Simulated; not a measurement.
**The series with 79 electrons, Au to Np¹⁴⁺**

What does a rising nuclear charge do to the levels of a fixed set of electrons? The series is run ion by ion, all in [Xe] 4f14 5d10 6s1.

The numbers are computed with a radial shooting solver on a logarithmic mesh, Libxc functionals (scalar-relativistic Kohn-Sham, BLYP, spin-polarised, spherical densities, finite nucleus; open shells are filled with parallel spins first), except any that are marked as measured or tabulated.

### Step 1. Starting point

```
electrons     : 79
ions          : Au, Hg⁺, Tl²⁺, Pb³⁺, Bi⁴⁺, Po⁵⁺, At⁶⁺, Rn⁷⁺, Fr⁸⁺, Ra⁹⁺, Ac¹⁰⁺, Th¹¹⁺, Pa¹²⁺, U¹³⁺, Np¹⁴⁺
configuration : [Xe] 4f14 5d10 6s1
```

Outer shells as boxes (Hund's rule):

[Xe] 4f14 5d10 6s1
```
[Xe] core
4f [↑↓][↑↓][↑↓][↑↓][↑↓][↑↓][↑↓]
5d [↑↓][↑↓][↑↓][↑↓][↑↓]
6s [↑ ]
```

In the logs a row gives level, spin channel, occupation and eigenvalue; Etot, Ekin, Encl (electron-nucleus), Eh (Hartree) and Exc are energies, all in hartree; err is the last residual, it the number of iterations.

### Step 2. Au

Input:

```text
Z 79
configuration [Xe] 4f14 5d10 6s1
relativity scalar-relativistic
functional b88,lyp
spin polarised
nucleus finite rms 5.4371 fm
c 137.035999084
```

What it wrote:

```text
1s      1   1.0000       -2967.47659090
2s      1   1.0000        -523.62004866
2p      1   3.0000        -452.84430335
3s      1   1.0000        -123.57932972
3p      1   3.0000        -103.04037758
3d      1   5.0000         -81.05334456
4s      1   1.0000         -26.80878305
4p      1   3.0000         -20.07115432
4d      1   5.0000         -11.97030491
4f      1   7.0000          -2.97715533
5s      1   1.0000          -3.97844956
5p      1   3.0000          -2.19341667
5d      1   5.0000          -0.25187428
6s      1   1.0000          -0.22057168
1s      2   1.0000       -2967.47602700
2s      2   1.0000        -523.61992440
2p      2   3.0000        -452.84414991
3s      2   1.0000        -123.57904948
3p      2   3.0000        -103.04010414
3d      2   5.0000         -81.05314794
4s      2   1.0000         -26.80838067
4p      2   3.0000         -20.07067734
4d      2   5.0000         -11.96973489
4f      2   7.0000          -2.97652679
5s      2   1.0000          -3.97792835
5p      2   3.0000          -2.19225245
5d      2   5.0000          -0.24315173
6s      2   0.0000          -0.20132824
Etot -19008.63397660923
Ekin 21256.840050825598
Encl -47287.54457884414
Eh 7385.282620390837
Exc -363.21206898152394
err 8.868681440999018e-09
it 16
```

6s up is the highest filled level (-6.002 eV).

Sizes of the orbitals, from the radial functions (bohr):

```tsv
level	occupation	energy (eV)	<r>	outermost maximum (interpolated)	90 % within	nodes
4f up	7	-81.013	0.4987	0.375	0.801	0
4f down	7	-80.995	0.4987	0.375	0.801	0
5p up	3	-59.686	1.073	0.952	1.56	3
5p down	3	-59.654	1.072	0.952	1.56	3
5d up	5	-6.854	1.632	1.22	2.61	2
5d down	5	-6.616	1.617	1.21	2.57	2
6s up	1	-6.002	2.861	2.33	4.32	5
6s down	0	-5.478	2.898	2.32	4.41	5
```

The radial density on a logarithmic grid:

```tsv
r (bohr)	4πr²ρ (e/bohr)
0.000862	8.320
0.00137	16.40
0.00216	30.45
0.00341	52.54
0.00543	81.36
0.00856	105.0
0.0136	107.4
0.0215	97.08
0.0339	119.4
0.0539	148.0
0.0851	117.2
0.134	135.9
0.213	92.73
0.337	86.34
0.536	56.47
0.845	23.16
1.33	12.72
2.12	3.707
3.35	0.7537
5.28	0.06617
```

### Step 3. Hg⁺

Input:

```text
Z 80
configuration [Xe] 4f14 5d10 6s1 6p0 7s0
relativity scalar-relativistic
functional b88,lyp
spin polarised
nucleus finite rms 5.4648 fm
c 137.035999084
```

What it wrote:

```text
1s      1   1.0000       -3055.80414836
2s      1   1.0000        -541.90597421
2p      1   3.0000        -467.53104418
3s      1   1.0000        -128.84107165
3p      1   3.0000        -107.34164302
3d      1   5.0000         -84.67097858
4s      1   1.0000         -28.57321512
4p      1   3.0000         -21.52149674
4d      1   5.0000         -13.14175878
4f      1   7.0000          -3.85162028
5s      1   1.0000          -4.67159714
5p      1   3.0000          -2.77501852
5d      1   5.0000          -0.69136505
6s      1   1.0000          -0.55298596
6p      1   0.0000          -0.28529864
7s      1   0.0000          -0.13412956
1s      2   1.0000       -3055.80338677
2s      2   1.0000        -541.90573074
2p      2   3.0000        -467.53077592
3s      2   1.0000        -128.84066639
3p      2   3.0000        -107.34124363
3d      2   5.0000         -84.67065960
4s      2   1.0000         -28.57260224
4p      2   3.0000         -21.52078973
4d      2   5.0000         -13.14092420
4f      2   7.0000          -3.85068902
5s      2   1.0000          -4.67041245
5p      2   3.0000          -2.77292595
5d      2   5.0000          -0.68124340
6s      2   0.0000          -0.52937159
6p      2   0.0000          -0.26809063
7s      2   0.0000          -0.13059480
Etot -19618.614215928155
Ekin 22010.186713391682
Encl -48835.83874335326
Eh 7578.054418847849
Exc -371.0166048144238
err 6.634594096278396e-09
it 15
```

Highest occupied level: 6s up at -15.048 eV.

### Step 4. Tl²⁺

Input:

```text
Z 81
configuration [Xe] 4f14 5d10 6s1 6p0 7s0
relativity scalar-relativistic
functional b88,lyp
spin polarised
nucleus finite rms 5.4759 fm
c 137.035999084
```

What it wrote:

```text
1s      1   1.0000       -3145.98709844
2s      1   1.0000        -560.72920649
2p      1   3.0000        -482.57517256
3s      1   1.0000        -134.33450381
3p      1   3.0000        -111.82876452
3d      1   5.0000         -88.45578985
4s      1   1.0000         -30.47845704
4p      1   3.0000         -23.09788492
4d      1   5.0000         -14.43231290
4f      1   7.0000          -4.84280356
5s      1   1.0000          -5.46543266
5p      1   3.0000          -3.44980223
5d      1   5.0000          -1.21702401
6s      1   1.0000          -0.94757777
6p      1   0.0000          -0.60467454
7s      1   0.0000          -0.32490773
1s      2   1.0000       -3145.98612694
2s      2   1.0000        -560.72883417
2p      2   3.0000        -482.57478068
3s      2   1.0000        -134.33396540
3p      2   3.0000        -111.82823094
3d      2   5.0000         -88.45533966
4s      2   1.0000         -30.47762262
4p      2   3.0000         -23.09693661
4d      2   5.0000         -14.43120389
4f      2   7.0000          -4.84156885
5s      2   1.0000          -5.46357212
5p      2   3.0000          -3.44679412
5d      2   5.0000          -1.20576660
6s      2   0.0000          -0.92029628
6p      2   0.0000          -0.58288959
7s      2   0.0000          -0.31990315
Etot -20240.790440228502
Ekin 22783.851417581882
Encl -50413.128945149874
Eh 7767.285113321022
Exc -378.79802598153253
err 7.1577979536329305e-09
it 15
```

The top filled level is 6s up, -25.785 eV.

### Step 5. Pb³⁺

Input:

```text
Z 82
configuration [Xe] 4f14 5d10 6s1 6p0 7s0
relativity scalar-relativistic
functional b88,lyp
spin polarised
nucleus finite rms 5.5012 fm
c 137.035999084
```

What it wrote:

```text
1s      1   1.0000       -3238.02483491
2s      1   1.0000        -580.08160795
2p      1   3.0000        -497.96277478
3s      1   1.0000        -140.04576434
3p      1   3.0000        -116.48629310
3d      1   5.0000         -92.39182312
4s      1   1.0000         -32.50880844
4p      1   3.0000         -24.78404942
4d      1   5.0000         -15.82553566
4f      1   7.0000          -5.93424227
5s      1   1.0000          -6.34355178
5p      1   3.0000          -4.20147546
5d      1   5.0000          -1.81475508
6s      1   1.0000          -1.39524374
6p      1   0.0000          -0.97777148
7s      1   0.0000          -0.56005682
1s      2   1.0000       -3238.02364390
2s      2   1.0000        -580.08110074
2p      2   3.0000        -497.96225380
3s      2   1.0000        -140.04508744
3p      2   3.0000        -116.48562005
3d      2   5.0000         -92.39123626
4s      2   1.0000         -32.50774699
4p      2   3.0000         -24.78285423
4d      2   5.0000         -15.82414862
4f      2   7.0000          -5.93270930
5s      2   1.0000          -6.34102396
5p      2   3.0000          -4.19758585
5d      2   5.0000          -1.80251731
6s      2   0.0000          -1.36474720
6p      2   0.0000          -0.95239092
7s      2   0.0000          -0.55401655
Etot -20875.202816054574
Ekin 23578.107711376902
Encl -52020.9427691928
Eh 7954.205865824308
Exc -386.57362406298375
err 6.880927622377995e-09
it 15
```

The top filled level is 6s up, -37.967 eV.

### Step 6. Bi⁴⁺

Input:

```text
Z 83
configuration [Xe] 4f14 5d10 6s1 6p0 7s0
relativity scalar-relativistic
functional b88,lyp
spin polarised
nucleus finite rms 5.5211 fm
c 137.035999084
```

What it wrote:

```text
1s      1   1.0000       -3331.95515663
2s      1   1.0000        -599.96689379
2p      1   3.0000        -513.68663800
3s      1   1.0000        -145.96909311
3p      1   3.0000        -121.30568334
3d      1   5.0000         -96.47000898
4s      1   1.0000         -34.65590180
4p      1   3.0000         -26.57074443
4d      1   5.0000         -17.31202306
4f      1   7.0000          -7.11652209
5s      1   1.0000          -7.29693247
5p      1   3.0000          -5.02104628
5d      1   5.0000          -2.47663776
6s      1   1.0000          -1.89104380
6p      1   0.0000          -1.39824716
7s      1   0.0000          -0.83360704
1s      2   1.0000       -3331.95373809
2s      2   1.0000        -599.96624717
2p      2   3.0000        -513.68598393
3s      2   1.0000        -145.96827391
3p      2   3.0000        -121.30486710
3d      2   5.0000         -96.46928162
4s      2   1.0000         -34.65461057
4p      2   3.0000         -26.56929958
4d      2   5.0000         -17.31035727
4f      2   7.0000          -7.11469780
5s      2   1.0000          -7.29375296
5p      2   3.0000          -5.01631219
5d      2   5.0000          -2.46351714
6s      2   0.0000          -1.85764790
6p      2   0.0000          -1.36982408
7s      2   0.0000          -0.82689716
Etot -21521.98208141194
Ekin 24393.658711092183
Encl -53660.80475305739
Eh 8139.51908882153
Exc -394.35512826826215
err 5.99545231765802e-09
it 15
```

The top filled level is 6s up, -51.458 eV.

### Step 7. Po⁵⁺

Input:

```text
Z 84
configuration [Xe] 4f14 5d10 6s1 6p0 7s0
relativity scalar-relativistic
functional b88,lyp
spin polarised
nucleus finite rms 5.5628 fm
c 137.035999084
```

What it wrote:

```text
1s      1   1.0000       -3427.78708647
2s      1   1.0000        -620.38736258
2p      1   3.0000        -529.74297603
3s      1   1.0000        -152.10096133
3p      1   3.0000        -126.28172759
3d      1   5.0000        -100.68458856
4s      1   1.0000         -36.91444617
4p      1   3.0000         -28.45208231
4d      1   5.0000         -18.88572294
4f      1   7.0000          -8.38357788
5s      1   1.0000          -8.31997288
5p      1   3.0000          -5.90293984
5d      1   5.0000          -3.19762800
6s      1   1.0000          -2.43189927
6p      1   0.0000          -1.86234523
7s      1   0.0000          -1.14220908
1s      2   1.0000       -3427.78543334
2s      2   1.0000        -620.38657289
2p      2   3.0000        -529.74218577
3s      2   1.0000        -152.09999694
3p      2   3.0000        -126.28076540
3d      2   5.0000        -100.68371785
4s      2   1.0000         -36.91292396
4p      2   3.0000         -28.45038658
4d      2   5.0000         -18.88377918
4f      2   7.0000          -8.38146950
5s      2   1.0000          -8.31615966
5p      2   3.0000          -5.89739620
5d      2   5.0000          -3.18368894
6s      2   0.0000          -2.39583505
6p      2   0.0000          -1.83124377
7s      2   0.0000          -1.13516840
Etot -22181.188391263626
Ekin 25230.80521718724
Encl -55333.51655550164
Eh 8323.672850700643
Exc -402.14990364986556
err 9.227826109424144e-09
it 15
```

6s up is the highest filled level (-66.175 eV).

### Step 8. At⁶⁺

Input:

```text
Z 85
configuration [Xe] 4f14 5d10 6s1 6p0 7s0
relativity scalar-relativistic
functional b88,lyp
spin polarised
nucleus finite rms 5.5391 fm
c 137.035999084
```

What it wrote:

```text
1s      1   1.0000       -3525.62807867
2s      1   1.0000        -641.36242343
2p      1   3.0000        -546.12928731
3s      1   1.0000        -158.44321254
3p      1   3.0000        -131.41089653
3d      1   5.0000        -105.03148566
4s      1   1.0000         -39.28194503
4p      1   3.0000         -30.42399915
4d      1   5.0000         -20.54241096
4f      1   7.0000          -9.73117756
5s      1   1.0000          -9.40920667
5p      1   3.0000          -6.84343524
5d      1   5.0000          -3.97426275
6s      1   1.0000          -3.01578768
6p      1   0.0000          -2.36755374
7s      1   0.0000          -1.48371804
1s      2   1.0000       -3525.62618438
2s      2   1.0000        -641.36148744
2p      2   3.0000        -546.12835825
3s      2   1.0000        -158.44210060
3p      2   3.0000        -131.40978620
3d      2   5.0000        -105.03046928
4s      2   1.0000         -39.28019151
4p      2   3.0000         -30.42205221
4d      2   5.0000         -20.54019067
4f      2   7.0000          -9.72879190
5s      2   1.0000          -9.40477805
5p      2   3.0000          -6.83711309
5d      2   5.0000          -3.95954893
6s      2   0.0000          -2.97722965
6p      2   0.0000          -2.33403369
7s      2   0.0000          -1.47666537
Etot -22853.126999587745
Ekin 26091.168230590552
Encl -57041.319908704485
Eh 8506.99118895092
Exc -409.9665104247312
err 7.58272213401959e-09
it 15
```

6s up is the highest filled level (-82.064 eV).

### Step 9. Rn⁷⁺

Input:

```text
Z 86
configuration [Xe] 4f14 5d10 6s1 6p0 7s0
relativity scalar-relativistic
functional b88,lyp
spin polarised
nucleus finite rms 5.6915 fm
c 137.035999084
```

What it wrote:

```text
1s      1   1.0000       -3625.29066427
2s      1   1.0000        -662.86635394
2p      1   3.0000        -562.84581038
3s      1   1.0000        -164.98813986
3p      1   3.0000        -136.69125686
3d      1   5.0000        -109.50813469
4s      1   1.0000         -41.75428112
4p      1   3.0000         -32.48372708
4d      1   5.0000         -22.27912213
4f      1   7.0000         -11.15630832
5s      1   1.0000         -10.56172118
5p      1   3.0000          -7.83996981
5d      1   5.0000          -4.80407068
6s      1   1.0000          -3.64118516
6p      1   0.0000          -2.91208854
7s      1   0.0000          -1.85661031
1s      2   1.0000       -3625.28852275
2s      2   1.0000        -662.86526879
2p      2   3.0000        -562.84474030
3s      2   1.0000        -164.98687847
3p      2   3.0000        -136.68999666
3d      2   5.0000        -109.50697077
4s      2   1.0000         -41.75229656
4p      2   3.0000         -32.48152919
4d      2   5.0000         -22.27662717
4f      2   7.0000         -11.15365169
5s      2   1.0000         -10.55669477
5p      2   3.0000          -7.83289670
5d      2   5.0000          -4.78861380
6s      2   0.0000          -3.60026897
6p      2   0.0000          -2.87634395
7s      2   0.0000          -1.84984806
Etot -23537.374383084905
Ekin 26972.347826364028
Encl -58781.59184639454
Eh 8689.672293883648
Exc -417.8026569380384
err 7.77507188319759e-09
it 15
```

The top filled level is 6s up, -99.082 eV.

(Part 1 of 2 ends here.)

Cost: 15 timed runs behind this took 0.32 to 0.33 s of wall time each (median 0.32 s), on one thread (processor not recorded).
